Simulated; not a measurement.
# C₄H₁₀BN: one molecule under many settings

How do the results and run time of C₄H₁₀BN respond when the settings are drawn wide?

The runs use an electronic-structure code, Gaussian basis; the settings change from run to run.

**1. The molecule**

The geometry comes from an earlier relaxation with PBE0-D4 in a triple-zeta def2 set; it is a stationary point, not always the lowest conformer.

SMILES `CC#[N+][BH-](C)C`, 16 atoms, charge 0, spin multiplicity 1.

Atoms are counted from 1 here; the program's logs count them from 0.

Bond lengths: C1–C2 1.443 Å, C1–H7 1.091 Å, C1–H8 1.091 Å, C1–H9 1.091 Å, C2–N3 1.142 Å, N3–B4 1.572 Å, B4–C5 1.616 Å, B4–C6 1.616 Å, B4–H10 1.221 Å, C5–H11 1.095 Å, C5–H12 1.097 Å, C5–H13 1.094 Å, C6–H14 1.094 Å, C6–H15 1.097 Å, C6–H16 1.095 Å. Angles: C2–C1–H7 109.8°, C2–C1–H8 109.8°, C2–C1–H9 109.8°, H7–C1–H8 109.1°, H7–C1–H9 109.1°, H8–C1–H9 109.1°, C1–C2–N3 179.5°, C2–N3–B4 179.1°, N3–B4–C5 106.5°, N3–B4–C6 106.5°, N3–B4–H10 102.2°, C5–B4–C6 114.9°, C5–B4–H10 112.7°, C6–B4–H10 112.7°, B4–C5–H11 113.6°, B4–C5–H12 112.6°, B4–C5–H13 108.9°, H11–C5–H12 107.8° and more.

Geometry (Å):

| atom | x (Å) | y (Å) | z (Å) |
| --- | --- | --- | --- |
| C1 | -0.4194 | -1.6547 | 2.5881 |
| C2 | -0.0874 | -0.8173 | 1.4609 |
| N3 | 0.1828 | -0.1511 | 0.5731 |
| B4 | 0.5351 | 0.7567 | -0.6613 |
| C5 | 0.8279 | -0.2425 | -1.8969 |
| C6 | -0.7201 | 1.7518 | -0.8726 |
| H7 | -1.4191 | -1.4091 | 2.9503 |
| H8 | -0.3961 | -2.7041 | 2.2895 |
| H9 | 0.3010 | -1.4962 | 3.3925 |
| H10 | 1.5379 | 1.3379 | -0.2775 |
| H11 | 1.6407 | -0.9505 | -1.7042 |
| H12 | -0.0565 | -0.8205 | -2.1912 |
| H13 | 1.1239 | 0.3498 | -2.7684 |
| H14 | -0.4949 | 2.4353 | -1.6972 |
| H15 | -1.6400 | 1.2196 | -1.1434 |
| H16 | -0.9388 | 2.3725 | 0.0026 |

**2. B3LYP/def2-SVPD**

Options: charge -1, multiplicity 2, atoms shaken by 0.03 Å, density fitting with cc-pVTZ-jkfit, D4 dispersion.

in.yaml

```yaml
crystal:
  periodic: [false, false, false]
  atoms:
    - {symbol: C, position_ang: [-0.412963, -1.653276, 2.545962]}
    - {symbol: C, position_ang: [-0.118330, -0.820298, 1.440664]}
    - {symbol: N, position_ang: [0.173324, -0.131879, 0.543174]}
    - {symbol: B, position_ang: [0.503904, 0.752447, -0.646926]}
    - {symbol: C, position_ang: [0.859970, -0.254151, -1.842689]}
    - {symbol: C, position_ang: [-0.768264, 1.731239, -0.893267]}
    - {symbol: H, position_ang: [-1.399000, -1.453725, 2.977371]}
    - {symbol: H, position_ang: [-0.394933, -2.707820, 2.347029]}
    - {symbol: H, position_ang: [0.357038, -1.467671, 3.399463]}
    - {symbol: H, position_ang: [1.529600, 1.369704, -0.220925]}
    - {symbol: H, position_ang: [1.640730, -0.987974, -1.678123]}
    - {symbol: H, position_ang: [-0.070605, -0.818749, -2.167981]}
    - {symbol: H, position_ang: [1.086853, 0.328979, -2.759137]}
    - {symbol: H, position_ang: [-0.509365, 2.426470, -1.695840]}
    - {symbol: H, position_ang: [-1.586782, 1.244294, -1.113223]}
    - {symbol: H, position_ang: [-0.924245, 2.351803, -0.002532]}
basis:
  gaussian: {orbitals: def2-SVPD, fitting: {mean_field: cc-pVTZ-jkfit}}
total_charge: -1
magnetization: {spin_polarized: true, initial_magnetization: 1}
hamiltonian: {xc: {name: B3LYP}, dispersion: d4}
```

Run with:

```console
$ dft run in.yaml --threads 4 --pin off --events-out ev --progress --plain --max-ram 11315MiB
```

Log:

```text
Functional definition: B3LYP
  name "B3LYP"
  cite "Stephens, Devlin, Chabalowski & Frisch, J. Phys. Chem. 98, 11623 (1994) doi:10.1021/j100096a001"
  cite "Becke, Phys. Rev. A 38, 3098 (1988) doi:10.1103/PhysRevA.38.3098"
  cite "Lee, Yang & Parr, Phys. Rev. B 37, 785 (1988) doi:10.1103/PhysRevB.37.785"
  cite "Vosko, Wilk & Nusair, Can. J. Phys. 58, 1200 (1980) doi:10.1139/p80-159"
  parameter a0 = 0.2
  parameter ax = 0.72
  parameter ac = 0.81
  exchange = (1 - a0 - ax)*slater_x + ax*b88_x + a0*exact_x
  correlation = (1 - ac)*vwn_rpa_c + ac*lyp_c
774 factors; integrals over basis functions are off by at most 1.6e-1 eV
mean field evaluation 1: about -6462.4549 eV, gradient 4.3e1 eV
mean field evaluation 2: about -6447.2181 eV, gradient 6.7e1 eV
mean field evaluation 4: about -6471.7304 eV, gradient 5.3e0 eV
mean field evaluation 8: about -6471.9271 eV, gradient 7.1e-1 eV
mean field evaluation 16: about -6471.9443 eV, gradient 1.5e-2 eV
mean field evaluation 32: about -6471.9443 eV, gradient 2.2e-5 eV
mean field evaluation 64: about -6471.4984 eV, gradient 8.4e0 eV
mean field -6471.94429622 eV, -237.8395660448 hartree, gradient 3.8e-6 eV, S^2 0.750662; 7 other end points of the search recorded, 0 dependent functions left out
reference -6471.94464288 eV, -237.8395787843 hartree; 24, 23 occupied and 176, 177 virtual orbitals, 774 factors
Total energy: -6472.47021140 eV, -237.8588930711 hartree
```

It took 14 s on 4 threads of Arm Neoverse V2, shared host.

⟨S²⟩ 0.751.

**3. wB97/cc-pVTZ**

Options: atoms shaken by 0.03 Å, density fitting with cc-pVTZ-jkfit, the search for lower states set to light.

in.yaml

```yaml
crystal:
  periodic: [false, false, false]
  atoms:
    - {symbol: C, position_ang: [-0.449191, -1.640754, 2.622373]}
    - {symbol: C, position_ang: [-0.089360, -0.791237, 1.458621]}
    - {symbol: N, position_ang: [0.147297, -0.196946, 0.499657]}
    - {symbol: B, position_ang: [0.541132, 0.739814, -0.660534]}
    - {symbol: C, position_ang: [0.878070, -0.266439, -1.903325]}
    - {symbol: C, position_ang: [-0.688060, 1.749615, -0.890493]}
    - {symbol: H, position_ang: [-1.401098, -1.375839, 2.988834]}
    - {symbol: H, position_ang: [-0.431482, -2.684718, 2.334554]}
    - {symbol: H, position_ang: [0.330063, -1.509743, 3.419793]}
    - {symbol: H, position_ang: [1.592547, 1.368286, -0.253579]}
    - {symbol: H, position_ang: [1.637796, -0.965249, -1.676912]}
    - {symbol: H, position_ang: [-0.000188, -0.816265, -2.216363]}
    - {symbol: H, position_ang: [1.108401, 0.338822, -2.754711]}
    - {symbol: H, position_ang: [-0.473482, 2.452912, -1.670586]}
    - {symbol: H, position_ang: [-1.595032, 1.240136, -1.136354]}
    - {symbol: H, position_ang: [-0.879885, 2.372742, -0.022606]}
basis:
  gaussian: {orbitals: cc-pVTZ, fitting: {mean_field: cc-pVTZ-jkfit}}
hamiltonian: {xc: {name: wB97}}
scf: {lower_state_search: light}
output: {forces: true}
```

The command is unchanged.

Log:

```text
Functional definition: wB97
  name "wB97"
  cite "Chai & Head-Gordon, J. Chem. Phys. 128, 084106 (2008) doi:10.1063/1.2834918"
  cite "Becke, J. Chem. Phys. 107, 8554 (1997) doi:10.1063/1.475007"
  parameter omega = 0.4/bohr
  parameter cx1 = 1.13116
  parameter cx2 = -2.74915
  parameter cx3 = 12.0900
  parameter cx4 = -5.71642
  parameter css1 = -2.55352
  parameter css2 = 11.8926
  parameter css3 = -26.9452
  parameter css4 = 17.0927
  parameter cos1 = 3.99051
  parameter cos2 = -17.0066
  parameter cos3 = 1.07292
  parameter cos4 = 8.88211
  # The coefficients of nought are those of the uniform gas.
  exchange = spin_sum(e_x_unif_sr(omega)*poly(b97_u_x, 1, cx1, cx2, cx3, cx4)) + exact_x_lr(omega)
  correlation = spin_sum(e_c_pw_same_spin*poly(b97_u_same, 1, css1, css2, css3, css4))
      + integral(e_c_pw_opposite_spin*poly(b97_u_opposite, 1, cos1, cos2, cos3, cos4))
774 factors; integrals over basis functions are off by at most 6.9e-1 eV
774 factors; integrals over basis functions are off by at most 4.5e-6 eV
mean field evaluation 1: about -6470.3729 eV, gradient 5.7e1 eV
mean field evaluation 2: about -6471.1446 eV, gradient 5.9e1 eV
mean field evaluation 4: about -6477.8944 eV, gradient 3.4e0 eV
mean field evaluation 8: about -6477.9197 eV, gradient 3.3e-2 eV
mean field -6477.91970623 eV, -238.0591583123 hartree, gradient 7.0e-5 eV, S^2 0.000000; 0 other end points of the search recorded, 0 dependent functions left out
the calculation of the forces begins
reference -6477.91969326 eV, -238.0591578358 hartree; 23, 23 occupied and 297, 297 virtual orbitals, 774 factors
Total energy: -6477.91969326 eV, -238.0591578358 hartree
Atom 0 at    -0.449191    -1.640754     2.622373 Å, force     2.322935     0.397195    -0.191996 eV/Å
Atom 1 at    -0.089360    -0.791237     1.458621 Å, force    -0.179741    -0.104019    -0.821363 eV/Å
Atom 2 at     0.147297    -0.196946     0.499657 Å, force    -0.253722    -0.877704     2.629322 eV/Å
Atom 3 at     0.541132     0.739814    -0.660534 Å, force     1.396764     0.779164    -0.917313 eV/Å
Atom 4 at     0.878070    -0.266439    -1.903325 Å, force    -1.329549     1.025184     0.529684 eV/Å
Atom 5 at    -0.688060     1.749615    -0.890493 Å, force     0.460569     0.077509     0.613482 eV/Å
Atom 6 at    -1.401098    -1.375839     2.988834 Å, force    -1.160510     0.382288     0.451648 eV/Å
Atom 7 at    -0.431482    -2.684718     2.334554 Å, force    -0.073671    -0.173183    -0.218737 eV/Å
Atom 8 at     0.330063    -1.509743     3.419793 Å, force    -0.770373     0.017607    -0.682702 eV/Å
Atom 9 at     1.592547     1.368286    -0.253579 Å, force    -0.959435    -0.741749    -0.179352 eV/Å
Atom 10 at     1.637796    -0.965249    -1.676912 Å, force     1.122003    -0.746289     0.042947 eV/Å
Atom 11 at    -0.000188    -0.816265    -2.216363 Å, force    -0.469298    -0.378675     0.025332 eV/Å
Atom 12 at     1.108401     0.338822    -2.754711 Å, force     0.645986     0.349092    -0.656414 eV/Å
Atom 13 at    -0.473482     2.452912    -1.670586 Å, force     0.212523     0.318199    -0.725367 eV/Å
Atom 14 at    -1.595032     1.240136    -1.136354 Å, force    -0.840283    -0.404152    -0.291976 eV/Å
Atom 15 at    -0.879885     2.372742    -0.022606 Å, force    -0.124197     0.079532     0.392805 eV/Å
Dipole moment:    -0.392024    -0.895659     1.244269 e Å
```

It took 7.5 s on 4 threads of Arm Neoverse V2, shared host; peak memory 1 GiB.

Largest force 2.784 eV/Å, dipole 7.60 D.

**4. rPW86-PBE/pcseg-2**

This run has unrestricted orbitals, coordinates scaled by 0.92, rVV10 dispersion.

in.yaml

```yaml
crystal:
  periodic: [false, false, false]
  atoms:
    - {symbol: C, position_ang: [-0.385840, -1.522365, 2.381069]}
    - {symbol: C, position_ang: [-0.080364, -0.751929, 1.344057]}
    - {symbol: N, position_ang: [0.168143, -0.138998, 0.527208]}
    - {symbol: B, position_ang: [0.492291, 0.696124, -0.608428]}
    - {symbol: C, position_ang: [0.761657, -0.223097, -1.745164]}
    - {symbol: C, position_ang: [-0.662531, 1.611688, -0.802776]}
    - {symbol: H, position_ang: [-1.305551, -1.296404, 2.714264]}
    - {symbol: H, position_ang: [-0.364411, -2.487763, 2.106306]}
    - {symbol: H, position_ang: [0.276880, -1.376489, 3.121106]}
    - {symbol: H, position_ang: [1.414898, 1.230901, -0.255297]}
    - {symbol: H, position_ang: [1.509404, -0.874462, -1.567888]}
    - {symbol: H, position_ang: [-0.051952, -0.754856, -2.015869]}
    - {symbol: H, position_ang: [1.033984, 0.321787, -2.546905]}
    - {symbol: H, position_ang: [-0.455286, 2.240504, -1.561387]}
    - {symbol: H, position_ang: [-1.508796, 1.122031, -1.051928]}
    - {symbol: H, position_ang: [-0.863686, 2.182721, 0.002385]}
basis:
  gaussian: {orbitals: pcseg-2}
magnetization: {spin_polarized: true, initial_magnetization: 0}
hamiltonian: {xc: {name: rPW86-PBE}, dispersion: rvv10}
output: {forces: true}
```

The command is unchanged.

Log:

```text
Functional definition: rPW86-PBE+rVV10
  name "rPW86-PBE+rVV10"
  cite "Murray, Lee & Langreth, J. Chem. Theory Comput. 5, 2754 (2009) doi:10.1021/ct900365q"
  cite "Perdew, Burke & Ernzerhof, Phys. Rev. Lett. 77, 3865 (1996) doi:10.1103/PhysRevLett.77.3865"
  cite "Vydrov & Van Voorhis, J. Chem. Phys. 133, 244103 (2010) doi:10.1063/1.3521275"
  cite "Sabatini, Gorni & de Gironcoli, Phys. Rev. B 87, 041108(R) (2013) doi:10.1103/PhysRevB.87.041108"
  parent "pbe"
  exchange = rpw86_x
  correlation = pbe_c + rvv10(6.3, 0.0093)
1490 factors; their error is unknown
mean field evaluation 1: about -6453.9961 eV, gradient 8.7e1 eV
mean field evaluation 2: about -6273.9891 eV, gradient 1.7e2 eV
mean field evaluation 4: about -6485.2845 eV, gradient 2.2e1 eV
mean field evaluation 8: about -6487.2533 eV, gradient 1.9e-1 eV
mean field evaluation 16: about -6487.1606 eV, gradient 6.2e-3 eV
mean field -6487.16058823 eV, -238.3987544622 hartree, gradient 2.6e-5 eV, S^2 0.000000; 0 other end points of the search recorded, 0 dependent functions left out
the calculation of the forces begins
reference -6487.16073852 eV, -238.3987599853 hartree; 23, 23 occupied and 297, 297 virtual orbitals, 1490 factors
Total energy: -6487.16073852 eV, -238.3987599853 hartree
Atom 0 at    -0.385840    -1.522365     2.381069 Å, force    -0.350094    -0.874765     1.172735 eV/Å
Atom 1 at    -0.080364    -0.751929     1.344057 Å, force    -2.761245    -6.682066     8.827948 eV/Å
Atom 2 at     0.168143    -0.138998     0.527208 Å, force     3.598728     8.450285   -10.999121 eV/Å
Atom 3 at     0.492291     0.696124    -0.608428 Å, force     0.572529    -0.027567     0.918844 eV/Å
Atom 4 at     0.761657    -0.223097    -1.745164 Å, force     0.188908    -0.014461    -0.052979 eV/Å
Atom 5 at    -0.662531     1.611688    -0.802776 Å, force     0.031949     0.187066     0.050959 eV/Å
Atom 6 at    -1.305551    -1.296404     2.714264 Å, force    -3.566126     0.705334     1.480920 eV/Å
Atom 7 at    -0.364411    -2.487763     2.106306 Å, force     0.020577    -3.835167    -0.836066 eV/Å
Atom 8 at     0.276880    -1.376489     3.121106 Å, force     2.466976     0.401353     3.032417 eV/Å
Atom 9 at     1.414898     1.230901    -0.255297 Å, force     2.288268     1.413494     0.706180 eV/Å
Atom 10 at     1.509404    -0.874462    -1.567888 Å, force     2.828572    -2.483935     0.609335 eV/Å
Atom 11 at    -0.051952    -0.754856    -2.015869 Å, force    -3.061167    -2.003338    -1.030064 eV/Å
Atom 12 at     1.033984     0.321787    -2.546905 Å, force     1.038735     1.982762    -3.087578 eV/Å
Atom 13 at    -0.455286     2.240504    -1.561387 Å, force     0.698334     2.421515    -2.862072 eV/Å
Atom 14 at    -1.508796     1.122031    -1.051928 Å, force    -3.191237    -1.835777    -0.944310 eV/Å
Atom 15 at    -0.863686     2.182721     0.002385 Å, force    -0.803707     2.195268     3.012853 eV/Å
Dipole moment:    -0.290373    -0.764230     1.048192 e Å
```

Run time: 16 s. Hardware: 4 threads of Arm Neoverse V2, shared host.

Largest force 14.330 eV/Å, dipole 6.38 D, ⟨S²⟩ 0.000.

**5. B97M-V/6-31G***

in.yaml

```yaml
crystal:
  periodic: [false, false, false]
  atoms:
    - {symbol: C, position_ang: [-0.419391, -1.654745, 2.588119]}
    - {symbol: C, position_ang: [-0.087353, -0.817315, 1.460931]}
    - {symbol: N, position_ang: [0.182764, -0.151085, 0.573052]}
    - {symbol: B, position_ang: [0.535099, 0.756656, -0.661335]}
    - {symbol: C, position_ang: [0.827888, -0.242497, -1.896917]}
    - {symbol: C, position_ang: [-0.720142, 1.751835, -0.872582]}
    - {symbol: H, position_ang: [-1.419077, -1.409134, 2.950287]}
    - {symbol: H, position_ang: [-0.396099, -2.704091, 2.289463]}
    - {symbol: H, position_ang: [0.300957, -1.496184, 3.392506]}
    - {symbol: H, position_ang: [1.537932, 1.337936, -0.277497]}
    - {symbol: H, position_ang: [1.640657, -0.950502, -1.704226]}
    - {symbol: H, position_ang: [-0.056469, -0.820496, -2.191162]}
    - {symbol: H, position_ang: [1.123895, 0.349769, -2.768375]}
    - {symbol: H, position_ang: [-0.494876, 2.435331, -1.697160]}
    - {symbol: H, position_ang: [-1.639996, 1.219599, -1.143400]}
    - {symbol: H, position_ang: [-0.938789, 2.372523, 0.002593]}
basis:
  gaussian: {orbitals: "6-31G*"}
hamiltonian: {xc: {name: B97M-V}}
output: {forces: true}
```

Same command.

Log:

```text
Functional definition: B97M-V
  name "B97M-V"
  cite "Mardirossian & Head-Gordon, J. Chem. Phys. 142, 074111 (2015) doi:10.1063/1.4907719"
  cite "Becke, J. Chem. Phys. 107, 8554 (1997) doi:10.1063/1.475007"
  cite "Vydrov & Van Voorhis, J. Chem. Phys. 133, 244103 (2010) doi:10.1063/1.3521275"
  # Of w^i u^j: cxij and so on, Table III.
  parameter cx00 = 1.000
  parameter cx01 = 1.308
  parameter cx02 = 1.901
  parameter cx10 = 0.416
  parameter cx11 = 3.070
  parameter css00 = 1.000
  parameter css02 = -1.855
  parameter css10 = -5.668
  parameter css32 = -20.497
  parameter css42 = -20.364
  parameter cos00 = 1.000
  parameter cos01 = 1.573
  parameter cos03 = -6.298
  parameter cos10 = 2.535
  parameter cos32 = -6.427
  parameter b = 6.0
  parameter c = 0.01
  gx(w, u) = cx00 + cx01*u + cx02*u^2 + (cx10 + cx11*u)*w
  gss(w, u) = css00 + css02*u^2 + css10*w + (css32*w^3 + css42*w^4)*u^2
  gos(w, u) = cos00 + cos01*u + cos03*u^3 + cos10*w + cos32*w^3*u^2
  exchange = spin_sum(e_x_unif_s*gx(b97_w, b97_u_x))
  correlation = spin_sum(e_c_pw_mod_same_spin*gss(b97_w, b97_u_same))
      + integral(e_c_pw_mod_opposite_spin*gos(b97_w_opposite, b97_u_opposite)) + vv10(b, c)
1429 factors; their error is unknown
mean field evaluation 1: about -6466.0356 eV, gradient 6.9e1 eV
mean field evaluation 2: about -6444.3808 eV, gradient 1.1e2 eV
mean field evaluation 4: about -6477.1950 eV, gradient 9.4e0 eV
mean field evaluation 8: about -6477.3789 eV, gradient 2.2e-1 eV
mean field evaluation 16: about -6477.2957 eV, gradient 2.5e-4 eV
mean field -6477.29566743 eV, -238.0362253095 hartree, gradient 2.3e-5 eV, S^2 0.000000; 0 other end points of the search recorded, 0 dependent functions left out
the calculation of the forces begins
reference -6477.29571446 eV, -238.0362270376 hartree; 23, 23 occupied and 87, 87 virtual orbitals, 1429 factors
Total energy: -6477.29571446 eV, -238.0362270376 hartree
Atom 0 at    -0.419391    -1.654745     2.588119 Å, force     0.024494     0.057221    -0.074253 eV/Å
Atom 1 at    -0.087353    -0.817315     1.460931 Å, force    -0.303084    -0.727931     0.958266 eV/Å
Atom 2 at     0.182764    -0.151085     0.573052 Å, force     0.298694     0.704212    -0.918345 eV/Å
Atom 3 at     0.535099     0.756656    -0.661335 Å, force    -0.089906     0.013781    -0.163333 eV/Å
Atom 4 at     0.827888    -0.242497    -1.896917 Å, force    -0.011166     0.050133     0.075104 eV/Å
Atom 5 at    -0.720142     1.751835    -0.872582 Å, force     0.069675    -0.054366     0.021768 eV/Å
Atom 6 at    -1.419077    -1.409134     2.950287 Å, force     0.034025    -0.045585     0.028708 eV/Å
Atom 7 at    -0.396099    -2.704091     2.289463 Å, force    -0.014501     0.015770     0.060056 eV/Å
Atom 8 at     0.300957    -1.496184     3.392506 Å, force    -0.047934    -0.043336     0.010680 eV/Å
Atom 9 at     1.537932     1.337936    -0.277497 Å, force     0.114026     0.056375     0.062539 eV/Å
Atom 10 at     1.640657    -0.950502    -1.704226 Å, force    -0.004112    -0.023032    -0.029636 eV/Å
Atom 11 at    -0.056469    -0.820496    -2.191162 Å, force     0.007592    -0.024457    -0.026645 eV/Å
Atom 12 at     1.123895     0.349769    -2.768375 Å, force    -0.004029    -0.012783     0.001460 eV/Å
Atom 13 at    -0.494876     2.435331    -1.697160 Å, force    -0.011452    -0.003292     0.006413 eV/Å
Atom 14 at    -1.639996     1.219599    -1.143400 Å, force    -0.029041     0.022718    -0.002443 eV/Å
Atom 15 at    -0.938789     2.372523     0.002593 Å, force    -0.033281     0.014572    -0.010337 eV/Å
Dipole moment:    -0.337959    -0.837590     1.119040 e Å
```

Run time: 5.5 s. Hardware: 4 threads of Arm Neoverse V2, shared host.

Largest force 1.241 eV/Å, dipole 6.91 D.

**6. PBE/6-31G***

Options: unrestricted orbitals.

Edit in.yaml of step 5 so:

```diff
@@ -21,3 +21,4 @@
   gaussian: {orbitals: "6-31G*"}
-hamiltonian: {xc: {name: B97M-V}}
+magnetization: {spin_polarized: true, initial_magnetization: 0}
+hamiltonian: {xc: {name: PBE}}
 output: {forces: true}
```

The command is unchanged.

Log:

```text
Functional definition: PBE
  name "PBE"
  cite "Perdew, Burke & Ernzerhof, Phys. Rev. Lett. 77, 3865 (1996) doi:10.1103/PhysRevLett.77.3865"
  parent pbe
  parameter kappa = 0.804
  parameter beta = 0.06672455060314922
  exchange = pbe_x(kappa = kappa, mu = beta*pi^2/3)
  correlation = pbe_c(beta = beta)
1429 factors; their error is unknown
mean field evaluation 1: about -6452.4480 eV, gradient 5.7e1 eV
mean field evaluation 2: about -6409.1192 eV, gradient 1.0e2 eV
mean field evaluation 4: about -6467.5419 eV, gradient 1.3e1 eV
mean field evaluation 8: about -6468.2198 eV, gradient 2.7e-1 eV
mean field evaluation 16: about -6468.1397 eV, gradient 2.0e-4 eV
mean field -6468.13969538 eV, -237.6997495426 hartree, gradient 2.1e-5 eV, S^2 0.000000; 0 other end points of the search recorded, 0 dependent functions left out
the calculation of the forces begins
reference -6468.13972357 eV, -237.6997505786 hartree; 23, 23 occupied and 87, 87 virtual orbitals, 1429 factors
Total energy: -6468.13972357 eV, -237.6997505786 hartree
Atom 0 at    -0.419391    -1.654745     2.588119 Å, force     0.026560     0.063580    -0.083528 eV/Å
Atom 1 at    -0.087353    -0.817315     1.460931 Å, force    -0.637573    -1.553296     2.058645 eV/Å
Atom 2 at     0.182764    -0.151085     0.573052 Å, force     0.798766     1.899383    -2.488070 eV/Å
Atom 3 at     0.535099     0.756656    -0.661335 Å, force    -0.021534    -0.158240     0.274979 eV/Å
Atom 4 at     0.827888    -0.242497    -1.896917 Å, force    -0.014742     0.002573     0.082141 eV/Å
Atom 5 at    -0.720142     1.751835    -0.872582 Å, force     0.031870    -0.057799     0.051422 eV/Å
Atom 6 at    -1.419077    -1.409134     2.950287 Å, force    -0.350987     0.043201     0.174739 eV/Å
Atom 7 at    -0.396099    -2.704091     2.289463 Å, force    -0.007617    -0.391578    -0.047056 eV/Å
Atom 8 at     0.300957    -1.496184     3.392506 Å, force     0.225716     0.012419     0.325070 eV/Å
Atom 9 at     1.537932     1.337936    -0.277497 Å, force     0.159849     0.086519     0.073107 eV/Å
Atom 10 at     1.640657    -0.950502    -1.704226 Å, force     0.264396    -0.239040     0.044622 eV/Å
Atom 11 at    -0.056469    -0.820496    -2.191162 Å, force    -0.268995    -0.192379    -0.110839 eV/Å
Atom 12 at     1.123895     0.349769    -2.768375 Å, force     0.094595     0.206658    -0.273646 eV/Å
Atom 13 at    -0.494876     2.435331    -1.697160 Å, force     0.088493     0.214472    -0.269557 eV/Å
Atom 14 at    -1.639996     1.219599    -1.143400 Å, force    -0.302695    -0.148976    -0.088590 eV/Å
Atom 15 at    -0.938789     2.372523     0.002593 Å, force    -0.086102     0.212502     0.276560 eV/Å
Dipole moment:    -0.318514    -0.794222     1.064016 e Å
```

Wall time 1.8 s (4 threads of Arm Neoverse V2, shared host).

Largest force 3.231 eV/Å, dipole 6.56 D, ⟨S²⟩ 0.000.

[end of part 1 of 2]
